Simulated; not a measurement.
# CH₇Al₂BOSi: one molecule under many settings

How do the results and run time of CH₇Al₂BOSi respond when the settings are drawn wide?

The runs use an electronic-structure code, Gaussian basis; the settings change from run to run.

## 1. The relaxed structure

An earlier PBE0-D4 in a triple-zeta def2 set relaxation fixed the geometry.

13 atoms, charge 0, spin multiplicity 1.

Atoms are counted from 1 here; the program's logs count them from 0.

Bond lengths: B1–C2 1.472 Å, B1–Al5 2.240 Å, B1–H7 1.194 Å, B1–H8 1.258 Å, C2–Si3 1.887 Å, C2–Al5 2.134 Å, C2–H9 1.088 Å, Si3–O4 1.653 Å, Si3–Al5 2.530 Å, Si3–H10 1.487 Å, Si3–H11 1.486 Å, O4–Al5 1.735 Å, Al5–Al6 2.578 Å, Al5–H8 1.974 Å, Al6–H12 1.590 Å, Al6–H13 1.590 Å. Angles: C2–B1–Al5 66.5°, C2–B1–H7 129.7°, C2–B1–H8 116.5°, Al5–B1–H7 136.3°, Al5–B1–H8 61.4°, H7–B1–H8 112.9°, B1–C2–Si3 122.8°, B1–C2–Al5 74.3°, B1–C2–H9 117.5°, Si3–C2–Al5 77.7°, Si3–C2–H9 117.8°, Al5–C2–H9 134.5°, C2–Si3–O4 98.2°, C2–Si3–Al5 55.5°, C2–Si3–H10 110.9°, C2–Si3–H11 114.1°, O4–Si3–Al5 42.9°, O4–Si3–H10 112.9° and more.

Coordinates:

```
B    -1.3387    0.9561   -0.4812
C     0.0701    1.3811   -0.5213
Si    1.3659    0.5245   -1.5919
O     1.1999   -1.0041   -0.9847
Al    0.0846   -0.5966    0.2798
Al   -0.4243   -1.9323    2.4252
H    -2.2965    1.5303   -0.0594
H    -1.5680   -0.2525   -0.7439
H     0.3094    2.3662   -0.1264
H     2.7167    1.0985   -1.3526
H     1.0831    0.5821   -3.0500
H    -1.6781   -2.9067    2.5080
H     0.4964   -1.7813    3.7132
```

## 2. r2SCAN/cc-pVTZ

Set apart from the defaults: density fitting with cc-pVTZ-jkfit, high accuracy.

in.yaml reads:

```yaml
crystal:
  periodic: [false, false, false]
  atoms:
    - {symbol: B, position_ang: [-1.338745, 0.956129, -0.481237]}
    - {symbol: C, position_ang: [0.070094, 1.381127, -0.521253]}
    - {symbol: Si, position_ang: [1.365876, 0.524456, -1.591920]}
    - {symbol: O, position_ang: [1.199947, -1.004055, -0.984718]}
    - {symbol: Al, position_ang: [0.084597, -0.596623, 0.279791]}
    - {symbol: Al, position_ang: [-0.424276, -1.932294, 2.425243]}
    - {symbol: H, position_ang: [-2.296506, 1.530279, -0.059382]}
    - {symbol: H, position_ang: [-1.568016, -0.252547, -0.743854]}
    - {symbol: H, position_ang: [0.309392, 2.366152, -0.126431]}
    - {symbol: H, position_ang: [2.716726, 1.098543, -1.352601]}
    - {symbol: H, position_ang: [1.083059, 0.582056, -3.050037]}
    - {symbol: H, position_ang: [-1.678052, -2.906709, 2.508032]}
    - {symbol: H, position_ang: [0.496409, -1.781313, 3.713168]}
basis:
  gaussian: {orbitals: cc-pVTZ, fitting: {mean_field: cc-pVTZ-jkfit}}
hamiltonian: {xc: {name: r2SCAN}}
accuracy: high
output: {forces: true}
```

Started as:

```bash
$ dft run in.yaml --threads 4 --pin off --events-out ev --progress --plain --max-ram 10444MiB
```

Log, cut to the lines that bear on the results:

```text
Functional definition: r2SCAN
  name "r2SCAN"
  cite "Furness, Kaplan, Ning, Perdew & Sun, J. Phys. Chem. Lett. 11, 8208 (2020) doi:10.1021/acs.jpclett.0c02405"
  cite "Furness, Kaplan, Ning, Perdew & Sun, J. Phys. Chem. Lett. 11, 9248 (2020) doi:10.1021/acs.jpclett.0c03077"
  parent r2scan
[...]
810 factors; integrals over basis functions are off by at most 7.4e-1 eV
[...]
mean field -24945.44254314 eV, -916.7281048323 hartree, gradient 4.8e-8 eV, S^2 0.000000; 0 other end points of the search recorded, 0 dependent functions left out
[...]
reference -24945.44254446 eV, -916.7281048806 hartree; 33, 33 occupied and 257, 257 virtual orbitals, 810 factors
Total energy: -24945.44254446 eV, -916.7281048806 hartree
Atom 0 at    -1.338745     0.956129    -0.481237 Å, force    -0.122470     0.019023     0.028375 eV/Å
Atom 1 at     0.070094     1.381127    -0.521253 Å, force    -0.024367     0.113216     0.030104 eV/Å
Atom 2 at     1.365876     0.524456    -1.591920 Å, force     0.122959     0.248981    -0.148841 eV/Å
Atom 3 at     1.199947    -1.004055    -0.984718 Å, force     0.143984    -0.377777    -0.081009 eV/Å
Atom 4 at     0.084597    -0.596623     0.279791 Å, force    -0.162202    -0.010673     0.195298 eV/Å
Atom 5 at    -0.424276    -1.932294     2.425243 Å, force     0.007149     0.001111    -0.003377 eV/Å
Atom 6 at    -2.296506     1.530279    -0.059382 Å, force     0.030936    -0.025807    -0.018282 eV/Å
Atom 7 at    -1.568016    -0.252547    -0.743854 Å, force     0.005613     0.033984     0.008738 eV/Å
Atom 8 at     0.309392     2.366152    -0.126431 Å, force    -0.016962     0.002204    -0.008512 eV/Å
Atom 9 at     2.716726     1.098543    -1.352601 Å, force     0.036348     0.014156    -0.004318 eV/Å
Atom 10 at     1.083059     0.582056    -3.050037 Å, force    -0.005832     0.004446    -0.042452 eV/Å
Atom 11 at    -1.678052    -2.906709     2.508032 Å, force    -0.015652    -0.015004     0.017516 eV/Å
Atom 12 at     0.496409    -1.781313     3.713168 Å, force     0.000494    -0.007862     0.026759 eV/Å
Dipole moment:    -0.080969     0.056335     0.217986 e Å
```

Run time: 12 s. Hardware: 4 threads of Intel Xeon at 2.80GHz, shared host; peak memory 0.68 GiB.

Largest force 0.412 eV/Å, dipole 1.15 D.

## 3. RPA/pcseg-2

Set apart from the defaults: atoms shaken by 0.15 Å, correlated electrons set to all, high accuracy.

in.yaml reads:

```yaml
crystal:
  periodic: [false, false, false]
  atoms:
    - {symbol: B, position_ang: [-1.269725, 1.063740, -0.460063]}
    - {symbol: C, position_ang: [-0.219927, 1.377225, -0.338662]}
    - {symbol: Si, position_ang: [1.434465, 0.562868, -1.503775]}
    - {symbol: O, position_ang: [1.508385, -0.998496, -0.823101]}
    - {symbol: Al, position_ang: [0.198185, -0.668835, 0.381558]}
    - {symbol: Al, position_ang: [-0.323686, -1.823185, 2.109167]}
    - {symbol: H, position_ang: [-2.372004, 1.231890, -0.097810]}
    - {symbol: H, position_ang: [-1.708901, -0.284281, -0.615541]}
    - {symbol: H, position_ang: [0.384422, 2.451038, -0.061937]}
    - {symbol: H, position_ang: [2.963694, 1.250433, -1.669249]}
    - {symbol: H, position_ang: [1.190214, 0.729960, -2.834740]}
    - {symbol: H, position_ang: [-1.950831, -2.817885, 2.589536]}
    - {symbol: H, position_ang: [0.689872, -1.693014, 3.735087]}
basis:
  gaussian: {orbitals: pcseg-2}
hamiltonian: {xc: {name: r2SCAN}}
correlation: {method: rpa, electrons: all}
accuracy: high
```

Launched as before.

Log, cut to the lines that bear on the results:

```text
Functional definition: r2SCAN
  name "r2SCAN"
  cite "Furness, Kaplan, Ning, Perdew & Sun, J. Phys. Chem. Lett. 11, 8208 (2020) doi:10.1021/acs.jpclett.0c02405"
  cite "Furness, Kaplan, Ning, Perdew & Sun, J. Phys. Chem. Lett. 11, 9248 (2020) doi:10.1021/acs.jpclett.0c03077"
  parent r2scan
[...]
5342 factors; integrals over basis functions are off by at most 2.7e-8 eV
[...]
mean field -24936.82330147 eV, -916.4113535430 hartree, gradient 3.3e-8 eV, S^2 0.000000; 0 other end points of the search recorded, 0 dependent functions left out
reference -24870.60237394 eV, -913.9777793426 hartree; 33, 33 occupied and 257, 257 virtual orbitals, 5342 factors
Total energy: -24915.28869290 eV, -915.6199712750 hartree
```

It took 53 s on 4 threads of Intel Xeon at 2.80GHz, shared host; peak memory 3.9 GiB.

## 4. r2SCAN/ANO-RCC-VTZP

Options: multiplicity 3, D4 dispersion.

in.yaml reads:

```yaml
crystal:
  periodic: [false, false, false]
  atoms:
    - {symbol: B, position_ang: [-1.338745, 0.956129, -0.481237]}
    - {symbol: C, position_ang: [0.070094, 1.381127, -0.521253]}
    - {symbol: Si, position_ang: [1.365876, 0.524456, -1.591920]}
    - {symbol: O, position_ang: [1.199947, -1.004055, -0.984718]}
    - {symbol: Al, position_ang: [0.084597, -0.596623, 0.279791]}
    - {symbol: Al, position_ang: [-0.424276, -1.932294, 2.425243]}
    - {symbol: H, position_ang: [-2.296506, 1.530279, -0.059382]}
    - {symbol: H, position_ang: [-1.568016, -0.252547, -0.743854]}
    - {symbol: H, position_ang: [0.309392, 2.366152, -0.126431]}
    - {symbol: H, position_ang: [2.716726, 1.098543, -1.352601]}
    - {symbol: H, position_ang: [1.083059, 0.582056, -3.050037]}
    - {symbol: H, position_ang: [-1.678052, -2.906709, 2.508032]}
    - {symbol: H, position_ang: [0.496409, -1.781313, 3.713168]}
basis:
  gaussian: {orbitals: ANO-RCC-VTZP}
magnetization: {spin_polarized: true, initial_magnetization: 2}
hamiltonian: {xc: {name: r2SCAN}, dispersion: d4}
output: {forces: true}
```

Launched as before.

Log, cut to the lines that bear on the results:

```text
Functional definition: r2SCAN
  name "r2SCAN"
  cite "Furness, Kaplan, Ning, Perdew & Sun, J. Phys. Chem. Lett. 11, 8208 (2020) doi:10.1021/acs.jpclett.0c02405"
  cite "Furness, Kaplan, Ning, Perdew & Sun, J. Phys. Chem. Lett. 11, 9248 (2020) doi:10.1021/acs.jpclett.0c03077"
  parent r2scan
[...]
2163 factors; their error is unknown
[...]
mean field -24985.89771231 eV, -918.2148048775 hartree, gradient 3.0e-5 eV, S^2 2.012308; 6 other end points of the search recorded, 0 dependent functions left out
[...]
reference -24985.89774751 eV, -918.2148061714 hartree; 34, 32 occupied and 256, 258 virtual orbitals, 2163 factors
Total energy: -24985.98144920 eV, -918.2178821517 hartree
Relativity: scalar
Atom 0 at    -1.338745     0.956129    -0.481237 Å, force    -0.965490    -0.548433     0.709079 eV/Å
[...]
Atom 3 at     1.199947    -1.004055    -0.984718 Å, force    -0.138219    -0.314748     0.121601 eV/Å
Atom 4 at     0.084597    -0.596623     0.279791 Å, force    -0.093683     0.194608    -0.408827 eV/Å
Atom 5 at    -0.424276    -1.932294     2.425243 Å, force    -0.236362    -0.425481     0.782780 eV/Å
Atom 6 at    -2.296506     1.530279    -0.059382 Å, force     0.078567    -0.027436    -0.147746 eV/Å
Atom 7 at    -1.568016    -0.252547    -0.743854 Å, force     0.046426    -0.020099    -0.132350 eV/Å
Atom 8 at     0.309392     2.366152    -0.126431 Å, force    -0.013242    -0.007954    -0.040632 eV/Å
Atom 9 at     2.716726     1.098543    -1.352601 Å, force    -0.073656    -0.005239    -0.006395 eV/Å
Atom 10 at     1.083059     0.582056    -3.050037 Å, force    -0.117861    -0.020799     0.053925 eV/Å
Atom 11 at    -1.678052    -2.906709     2.508032 Å, force    -0.073861     0.137363    -0.495233 eV/Å
Atom 12 at     0.496409    -1.781313     3.713168 Å, force     0.237180     0.372447    -0.264631 eV/Å
Dipole moment:    -0.003252     0.413203    -0.229147 e Å
```

It took 38 s on 4 threads of Intel Xeon at 2.80GHz, shared host; peak memory 1.3 GiB.

Largest force 1.317 eV/Å, dipole 2.27 D, ⟨S²⟩ 2.012.

## 5. HSE06/pcseg-2

Options: coordinates scaled by 1.25.

in.yaml reads:

```yaml
crystal:
  periodic: [false, false, false]
  atoms:
    - {symbol: B, position_ang: [-1.673432, 1.195161, -0.601547]}
    - {symbol: C, position_ang: [0.087617, 1.726409, -0.651566]}
    - {symbol: Si, position_ang: [1.707344, 0.655570, -1.989901]}
    - {symbol: O, position_ang: [1.499933, -1.255069, -1.230897]}
    - {symbol: Al, position_ang: [0.105746, -0.745779, 0.349739]}
    - {symbol: Al, position_ang: [-0.530344, -2.415367, 3.031554]}
    - {symbol: H, position_ang: [-2.870632, 1.912849, -0.074227]}
    - {symbol: H, position_ang: [-1.960021, -0.315684, -0.929818]}
    - {symbol: H, position_ang: [0.386740, 2.957690, -0.158038]}
    - {symbol: H, position_ang: [3.395907, 1.373178, -1.690751]}
    - {symbol: H, position_ang: [1.353824, 0.727570, -3.812546]}
    - {symbol: H, position_ang: [-2.097565, -3.633386, 3.135040]}
    - {symbol: H, position_ang: [0.620512, -2.226641, 4.641461]}
basis:
  gaussian: {orbitals: pcseg-2}
hamiltonian: {xc: {name: HSE06}}
```

Launched as before.

Log, cut to the lines that bear on the results:

```text
Functional definition: HSE06
  name "HSE06"
  cite "Heyd, Scuseria & Ernzerhof, J. Chem. Phys. 118, 8207 (2003) doi:10.1063/1.1564060"
  cite "Krukau, Vydrov, Izmaylov & Scuseria, J. Chem. Phys. 125, 224106 (2006) doi:10.1063/1.2404663"
  cite "Heyd & Scuseria, J. Chem. Phys. 120, 7274 (2004) doi:10.1063/1.1668634"
  cite "Ernzerhof & Perdew, J. Chem. Phys. 109, 3313 (1998) doi:10.1063/1.476928"
  cite "Perdew, Burke & Ernzerhof, Phys. Rev. Lett. 77, 3865 (1996) doi:10.1103/PhysRevLett.77.3865"
  parent pbe
[...]
  # The whole range is PBE's own exchange, as in plane waves. The composition of these papers is wPBEh.
[...]
1699 factors; their error is unknown
125 factors; integrals over basis functions are off by at most 1.6e-6 eV
[...]
mean field -24923.47757507 eV, -915.9209071438 hartree, gradient 1.0e-5 eV, S^2 0.000000; 0 other end points of the search recorded, 0 dependent functions left out
reference -24923.47766127 eV, -915.9209103118 hartree; 33, 33 occupied and 257, 257 virtual orbitals, 1699 factors
Total energy: -24923.47766127 eV, -915.9209103118 hartree
```

Wall time 3.8 s (4 threads of Intel Xeon at 2.80GHz, shared host); peak memory 0.71 GiB.

(Part 1 of 2 ends here.)
